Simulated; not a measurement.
**Molecular dynamics of Li4Mn3O8**

Input file:

```yaml
accuracy: low
crystal:
  lattice:
    - [2.932099, 1.692848, 5.192466]
    - [-2.932099, 1.692848, 5.192466]
    - [0.0, -3.385697, 5.192466]
  atoms:
    - { symbol: Li, position: [0.0, 0.0, 0.0] }
    - { symbol: Li, position: [0.642035, 0.642035, 0.642035] }
    - { symbol: Li, position: [0.5, 0.5, 0.5] }
    - { symbol: Li, position: [0.357965, 0.357965, 0.357965] }
    - { symbol: Mn, position: [0.0, 0.0, 0.5], spin: 3.5 }
    - { symbol: Mn, position: [0.5, 0.0, 0.0], spin: 3.5 }
    - { symbol: Mn, position: [0.0, 0.5, 0.0], spin: 3.5 }
    - { symbol: O, position: [0.767022, 0.767022, 0.767022] }
    - { symbol: O, position: [0.255881, 0.255881, 0.780771] }
    - { symbol: O, position: [0.780771, 0.255881, 0.255881] }
    - { symbol: O, position: [0.255881, 0.780771, 0.255881] }
    - { symbol: O, position: [0.232978, 0.232978, 0.232978] }
    - { symbol: O, position: [0.744119, 0.744119, 0.219229] }
    - { symbol: O, position: [0.219229, 0.744119, 0.744119] }
    - { symbol: O, position: [0.744119, 0.219229, 0.744119] }
magnetization:
  spin_polarized: true
basis:
  ecutwfc: 420.0
kpoints:
  mp_grid: { grid: [2, 2, 2] }
hamiltonian:
  xc: pbe
scf:
  occupations: { method: fermi_dirac, width: 0.05 }
  lower_state_search: "off"
md:
  timestep: 1.5
  n_steps: 170
  ensemble: nvt_nose_hoover
  temperature: 1500.0
  initial_velocities: maxwell_boltzmann
  seed: 549217
  nose_hoover: { tau: 200.0, chain_length: 5 }
```

Run as:

```bash
$ dft run input.yaml --threads 1 --pin off --max-ram 3072MiB --backend cpu --events-out ev --progress --plain --runs-dir out
```

It starts from an unrelaxed structure (largest force component 0.86 eV/Å).

Output, in part (step lines):

```
md step     0: t =     0.00 fs  T =  1500.0 K  F+E_penalty+E_count = -17063.03446907 eV  E_kin = 2.714460 eV  conserved = -17060.32000910 eV  (16 SCF iters)
md step     1: t =     1.50 fs  T =  1424.0 K  F+E_penalty+E_count = -17062.89606282 eV  E_kin = 2.576961 eV  conserved = -17060.31910355 eV  (10 SCF iters)
md step     2: t =     3.00 fs  T =  1318.9 K  F+E_penalty+E_count = -17062.70473777 eV  E_kin = 2.386755 eV  conserved = -17060.31800114 eV  (10 SCF iters)
md step     3: t =     4.50 fs  T =  1194.5 K  F+E_penalty+E_count = -17062.47821166 eV  E_kin = 2.161544 eV  conserved = -17060.31673234 eV  (12 SCF iters)
md step     4: t =     6.00 fs  T =  1062.0 K  F+E_penalty+E_count = -17062.23704414 eV  E_kin = 1.921850 eV  conserved = -17060.31534620 eV  (12 SCF iters)
md step     5: t =     7.50 fs  T =   933.8 K  F+E_penalty+E_count = -17062.00356799 eV  E_kin = 1.689889 eV  conserved = -17060.31396792 eV  (12 SCF iters)
md step     6: t =     9.00 fs  T =   821.9 K  F+E_penalty+E_count = -17061.79972900 eV  E_kin = 1.487387 eV  conserved = -17060.31281831 eV  (12 SCF iters)
md step     7: t =    10.50 fs  T =   736.2 K  F+E_penalty+E_count = -17061.64364626 eV  E_kin = 1.332206 eV  conserved = -17060.31215415 eV  (11 SCF iters)
[... lines left out ...]
md step   170: t =   255.00 fs  T =  1161.6 K  F+E_penalty+E_count = -17061.44302327 eV  E_kin = 2.102025 eV  conserved = -17060.31568456 eV  (11 SCF iters)
```

The steps, from the saved trajectory:

```tsv
time (fs)	T (K)	potential energy less start (eV)	conserved less start (meV/atom)
0.0	1500	0.000	0.00
7.5	934	1.031	0.40
15.0	666	1.517	0.42
22.5	836	1.210	0.18
30.0	755	1.361	0.18
37.5	532	1.776	0.49
45.0	890	1.133	0.17
52.5	1070	0.822	0.12
60.0	760	1.402	0.36
67.5	548	1.800	0.43
75.0	684	1.565	0.38
82.5	961	1.082	0.17
90.0	858	1.297	0.25
97.5	624	1.745	0.46
105.0	779	1.484	0.30
112.5	909	1.279	0.23
120.0	735	1.629	0.37
127.5	583	1.932	0.46
135.0	728	1.697	0.41
142.5	992	1.256	0.23
150.0	1008	1.275	0.37
157.5	1025	1.292	0.36
165.0	1073	1.255	0.36
172.5	1060	1.329	0.35
180.0	930	1.613	0.47
187.5	950	1.619	0.45
195.0	1083	1.422	0.31
202.5	994	1.631	0.43
210.0	1042	1.586	0.41
217.5	1227	1.297	0.32
225.0	1201	1.389	0.32
232.5	952	1.882	0.41
240.0	752	2.274	0.54
247.5	952	1.937	0.40
255.0	1162	1.591	0.29
```

The run went to its last step. The conserved energy stayed within 0.54 meV per atom of its start (net change 0.29 meV per atom), so the integration is sound. The mean temperature of the second half is 34 % below the set value. A run of 0.26 ps of so small a system gives no equilibrium averages. No Hubbard correction was used and the magnetic state wasn't searched. Limits of this set-up: coarse k mesh, low accuracy level.

Mean squared displacements from the first frame to the last, about the centre of mass: Li 7.62 Å², Mn 0.04 Å², O 0.06 Å².

Last frame:

```xyz
15
Lattice="2.9321 1.6928 5.1925 -2.9321 1.6928 5.1925 0.0000 -3.3857 5.1925" Properties=species:S:1:pos:R:3
Li -0.263 -0.333 0.010
Li -0.482 -3.704 10.796
Li 0.051 0.002 7.862
Li -3.705 -1.277 4.990
Mn 0.167 -1.510 2.609
Mn 1.489 1.011 2.603
Mn -1.391 0.958 2.601
O 0.186 0.238 11.857
O 0.013 -1.687 6.796
O 1.741 0.887 6.641
O -1.546 1.030 6.625
O 0.221 0.097 3.598
O -0.025 1.905 8.692
O -1.305 -1.054 8.983
O 1.714 -0.688 8.907
```

Run time: 16 min on 1 thread of Intel(R) Xeon(R) 6975P-C (Granite Rapids) (shared host), peak memory 0.61 GiB.
